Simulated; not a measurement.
# Cd: response to strain

Aim: deform Cd (equal xx and yy strain of -2 %) and compute stress, forces and field gradients with LAPW, PAW and all-electron datasets made for the crystal.

Program: an electronic-structure code. Level of theory: DFT PBE, scalar-relativistic. These are calculated values, not measurements.

### 1 The system as given

It takes space group P6_3/mmc (No. 194, hexagonal). Conventional cell: a = 2.979 Å, b = 2.979 Å, c = 5.618 Å, α = 90.00°, β = 90.00°, γ = 120.00°. Around Cd (site symmetry -6m2) lie 12 Cd at 2.98 to 3.29 Å.

Structure file:

```cif
data_structure
_symmetry_space_group_name_H-M 'P 1'
_symmetry_Int_Tables_number 1
_cell_length_a 2.9789
_cell_length_b 2.9789
_cell_length_c 5.6177
_cell_angle_alpha 90.000
_cell_angle_beta 90.000
_cell_angle_gamma 120.000
_cell_volume 43.17
loop_
_atom_site_label
_atom_site_type_symbol
_atom_site_fract_x
_atom_site_fract_y
_atom_site_fract_z
_atom_site_occupancy
Cd1 Cd 0.33333 0.66667 0.25000 1
Cd2 Cd 0.66667 0.33333 0.75000 1
```

Atoms are numbered in the order of the input: Cd1, Cd2.

### 2 The deformed structure

Space group P6_3/mmc before, P6_3/mmc after.

### 3 All-electron LAPW

Contents of input.yaml:

```yaml
crystal:
  lattice:
    - [2.9192950579, 0.0, 0.0]
    - [-1.4596475289, 2.5281836813, 0.0]
    - [0.0, 0.0, 5.61765]
  atoms:
    - { symbol: Cd, position: [0.3333333333, 0.6666666667, 0.25] }
    - { symbol: Cd, position: [0.6666666667, 0.3333333333, 0.75] }
kpoints:
  mp_grid: { grid: [14, 14, 7] }
  band_path:
    path:
      - [0.0, 0.0, 0.0]
      - [0.5, 0.0, 0.0]
      - [0.3333333333, 0.3333333333, 0.0]
      - [0.0, 0.0, 0.0]
      - [0.0, 0.0, 0.5]
      - [0.5, 0.0, 0.5]
      - [0.3333333333, 0.3333333333, 0.5]
      - [0.0, 0.0, 0.5]
      - [0.5, 0.0, 0.5]
    npoints: 5
scf:
  occupations: { method: fermi_dirac, width: 0.05 }
hamiltonian:
  xc: pbe
  pseudopotentials: { kind: all_electron, lapw: { basis_error: 0.00025 } }
output:
  forces: true
  stress: true
  eigenvalues: true
```

The run is started by

```console
dft run input.yaml --threads 1 --pin off --max-ram 3072MiB --backend cpu --events-out ev --progress --plain --runs-dir out
```

The log of the run (excerpt; [...] marks lines left out):

```text
LAPW: plane waves up to 8.429 Å⁻¹, error target 2.5e-4 eV per atom; small_component_spin mean_spin; Cd in spheres of 1.460 Å, 20 of its electrons in bands, Dirac shells []
[...]
Pseudopotentials: kind: all_electron
Pseudopotential: Cd, LAPW, valence charge 20, Koelling and Harmon's equation, gaussian nucleus
Functional definition: PBE
[...]
Crystal: 2 atoms, lattice volume = 41.461 Å³
Basis set: ecut = 270.66267217153126 eV, 411 PW (Γ), exchange–correlation at level 2
Bands: 24, of which v1, the nominal top of the filled ones, is band 20 counted from 1 (19 counted from 0)
Symmetry: 24 space group operations
Space group: P63/mmc (ITA 194), of the structure as read, at distance tolerance 3.5e-5 Å
k-points: 96 of 1372
[...]
SCF iter   1: F=—  HF=-304470.918641 eV  |F-HF|=—  |Δ(HF+E_count)|=         —  Δρ=1.48e-2  dr2=6.75e-2  ethr=1.68e-4  ⟨swp⟩=3.0  Hψ=15696  notcnv=0
[...]
SCF iter   8: F=-304470.798108 eV  HF=-304470.798108 eV  |F-HF|=2.33e-10  |Δ(HF+E_count)|=   5.20e-8  Δρ=8.53e-6  dr2=3.38e-8  ethr=1.62e-9  ⟨swp⟩=2.0  Hψ=6642  notcnv=0
[...]
NSCF: frozen V_eff on 41 k-points
SCF converged after 8 iterations
Free energy (F): -304470.798108 eV
[...]
E sigma→0 (E₀):  -304470.794607 eV
Entropy (-TS):   -0.007002 eV (-3.501 meV/atom)
Fermi energy:    16.718691 eV
[...]
--- Forces (eV/Å), atoms counted from 1 ---
  atom   1  Cd    -0.00000000     0.00000000     0.00000000
  atom   2  Cd     0.00000000    -0.00000000    -0.00000000
[...]
--- Stress (GPa, compression-positive) ---
        7.439253       0.000000      -0.000000
        0.000000       7.439253       0.000000
       -0.000000       0.000000       3.797199
  P = ⅓ Tr σ = 6.2252 GPa (62.252 kbar)
--- Band table (eV; the first three rows and the last of 96) ---
  k-point 0: bands = ["-86.5384", "-86.5372", "-47.5968", "-47.5756", "-47.5510", "-47.5510", "-47.5489", "-47.5489", "6.5652", "6.8207", "7.2887", "7.2887", "7.3394", "7.3394", "7.5490", "7.8986", "7.8986", "8.1459", "8.1459", "13.3697", "13.4592", "26.7002", "30.6592", "31.4577"]
[...]
```

It took 21 s on 1 thread of AMD EPYC 7B13 (Zen 3), shared host; peak memory 0.49 GiB.

Result: pressure 6.23 GPa; no gap.

### 4 PAW on the default files

Contents of input.yaml:

```yaml
crystal:
  lattice:
    - [2.9192950579, 0.0, 0.0]
    - [-1.4596475289, 2.5281836813, 0.0]
    - [0.0, 0.0, 5.61765]
  atoms:
    - { symbol: Cd, position: [0.3333333333, 0.6666666667, 0.25] }
    - { symbol: Cd, position: [0.6666666667, 0.3333333333, 0.75] }
kpoints:
  mp_grid: { grid: [14, 14, 7] }
scf:
  occupations: { method: fermi_dirac, width: 0.05 }
hamiltonian:
  xc: pbe
  pseudopotentials: { kind: paw }
output:
  forces: true
  stress: true
  eigenvalues: true
  efg: { contact_densities: true }
```

The run is started by

```console
dft run input.yaml --threads 1 --pin off --max-ram 3072MiB --backend cpu --events-out ev --progress --plain --runs-dir out
```

The log of the run (excerpt; [...] marks lines left out):

```text
Cd: output.efg is read without spin–orbit coupling, which moves field gradients at and beside such atoms by some per cent and up to a factor of two; PAW files take it under magnetization.noncollinear and magnetization.spin_orbit
[...]
Pseudopotentials: kind: paw
Pseudopotential: Cd, paw, valence charge 20, recommended cutoff 420 eV (normal)
[... 1 set-up line as earlier in the session ...]
[...]
Crystal: 2 atoms, lattice volume = 41.461 Å³
Basis set: ecut = 420 eV, 811 PW (Γ), exchange–correlation on 40×40×80 points (8 copies of the dense FFT grid, shifted against one another)
Bands: 24, of which v1, the nominal top of the filled ones, is band 20 counted from 1 (19 counted from 0)
[... 2 set-up lines as earlier in the session ...]
k-points: 96 of 1372
[...]
Free energy (F): -16508.821412 eV
[...]
E sigma→0 (E₀):  -16508.817910 eV
Entropy (-TS):   -0.007004 eV (-3.502 meV/atom)
Fermi energy:    15.534494 eV
[...]
--- Forces (eV/Å), atoms counted from 1 ---
  atom   1  Cd    -0.00000000     0.00000000     0.00000000
  atom   2  Cd     0.00000000    -0.00000000     0.00000000
[...]
--- Stress (GPa, compression-positive) ---
        7.444557       0.000000      -0.000000
        0.000000       7.444557       0.000000
       -0.000000       0.000000       3.798354
  P = ⅓ Tr σ = 6.2292 GPa (62.292 kbar)
--- PAW observables at the nuclei: V_zz in 10²¹ V/m², potentials from the cell's mean, atoms counted from 1 ---
  atom   1  Cd V_zz =    +9.281843   η = 0.0000   by run symmetry: allowed
            electrostatic potential = -7711.124331 V   contact ρ = 1035946.703842 e/Å³
  atom   2  Cd V_zz =    +9.281843   η = 0.0000   by run symmetry: allowed
            electrostatic potential = -7711.124331 V   contact ρ = 1035946.703842 e/Å³
--- Band table (eV; the first three rows and the last of 96) ---
[... band rows left out ...]
[...]
```

Wall time 4 s (1 thread of AMD EPYC 7B13 (Zen 3), shared host); peak memory 0.42 GiB.

Result: pressure 6.23 GPa; no gap; Vzz Cd1 9.28 (η = 0.00) (10²¹ V/m²).

### 5 Datasets made for this crystal

Edit input.yaml of step 4 so:

```diff
@@ -14,3 +14,3 @@
   xc: pbe
-  pseudopotentials: { kind: paw }
+  pseudopotentials: { kind: all_electron, datasets: crystal }
 output:
```

The run is started by

```console
dft run input.yaml --threads 1 --pin off --max-ram 3072MiB --backend cpu --events-out ev --progress --plain --runs-dir out
```

The log of the run (excerpt; [...] marks lines left out):

```text
[...]
band count auto-derived: 17 (N_el = 24.0; filled up to band 12; 16 by the electrons, moments and atoms)
Cd: output.efg is read without spin–orbit coupling, which moves field gradients at and beside such atoms by some per cent and up to a factor of two; PAW files take it under magnetization.noncollinear and magnetization.spin_orbit
[...]
[... 1 set-up line as earlier in the session ...]
Pseudopotential: Cd, paw, valence charge 12, recommended cutoff 260 eV (normal), Koelling and Harmon's equation, gaussian nucleus
[... 1 set-up line as earlier in the session ...]
[...]
Crystal: 2 atoms, lattice volume = 41.461 Å³
Basis set: ecut = 260 eV, 399 PW (Γ), exchange–correlation on 32×32×60 points (8 copies of the dense FFT grid, shifted against one another)
Bands: 17, of which v1, the nominal top of the filled ones, is band 12 counted from 1 (11 counted from 0)
[... 1 set-up line as earlier in the session ...]
[...]
--- Forces (eV/Å), atoms counted from 1 ---
  atom   1  Cd    -0.00000000     0.00000000     0.00000000
  atom   2  Cd     0.00000000    -0.00000000    -0.00000000
[...]
--- Stress (GPa, compression-positive) ---
        7.440518       0.000000      -0.000000
        0.000000       7.440518       0.000000
       -0.000000       0.000000       3.796567
  P = ⅓ Tr σ = 6.2259 GPa (62.259 kbar)
--- PAW observables at the nuclei: V_zz in 10²¹ V/m², potentials from the cell's mean, atoms counted from 1 ---
  atom   1  Cd V_zz =    +9.442491   η = 0.0000   by run symmetry: allowed
            electrostatic potential = -7711.076889 V   contact ρ = 1035927.028753 e/Å³
  atom   2  Cd V_zz =    +9.442491   η = 0.0000   by run symmetry: allowed
            electrostatic potential = -7711.076889 V   contact ρ = 1035927.028753 e/Å³
--- Band table (eV; the first three rows and the last of 96) ---
  k-point 0: bands = ["6.5653", "6.8208", "7.2887", "7.2887", "7.3394", "7.3394", "7.5490", "7.8988", "7.8988", "8.1460", "8.1460", "13.3697", "13.4592", "26.7002", "30.6589"]
[...]
```

Run time: 7.5 s. Hardware: 1 thread of AMD EPYC 7B13 (Zen 3), shared host; peak memory 0.44 GiB.

This run gives: pressure 6.23 GPa; no gap; Vzz Cd1 9.44 (η = 0.00) (10²¹ V/m²).

### 6 Stress and forces compared

Stress (GPa, compression positive):

| method | xx | yy | zz | yz | xz | xy |
| --- | --- | --- | --- | --- | --- | --- |
| LAPW | 7.44 | 7.44 | 3.80 | 0.00 | 0.00 | 0.00 |
| PAW | 7.44 | 7.44 | 3.80 | 0.00 | 0.00 | 0.00 |
| crystal datasets | 7.44 | 7.44 | 3.80 | 0.00 | 0.00 | 0.00 |

```
          method  pressure (GPa)  Vzz Cd1 (10²¹ V/m²)  SCF cycles, all passes
            LAPW            6.23                    –                       8
             PAW            6.23                 9.28                       6
crystal datasets            6.23                 9.44                       9
```

### 7 Results

| quantity | value |
| --- | --- |
| pressure | LAPW 6.23, PAW 6.23, crystal datasets 6.23 GPa |
| largest shear or deviatoric stress (LAPW) | 2.43 GPa |

**Reading.** The largest part of the stress beyond the pressure is 2.43 GPa in size, in the zz component; the atoms are carried along and not relaxed. No run of the undeformed cell stands beside it, so the pressure holds what the given cell had before the change. PAW: stress within 0.01 GPa of LAPW. Crystal datasets: stress within 0.01 GPa of LAPW.
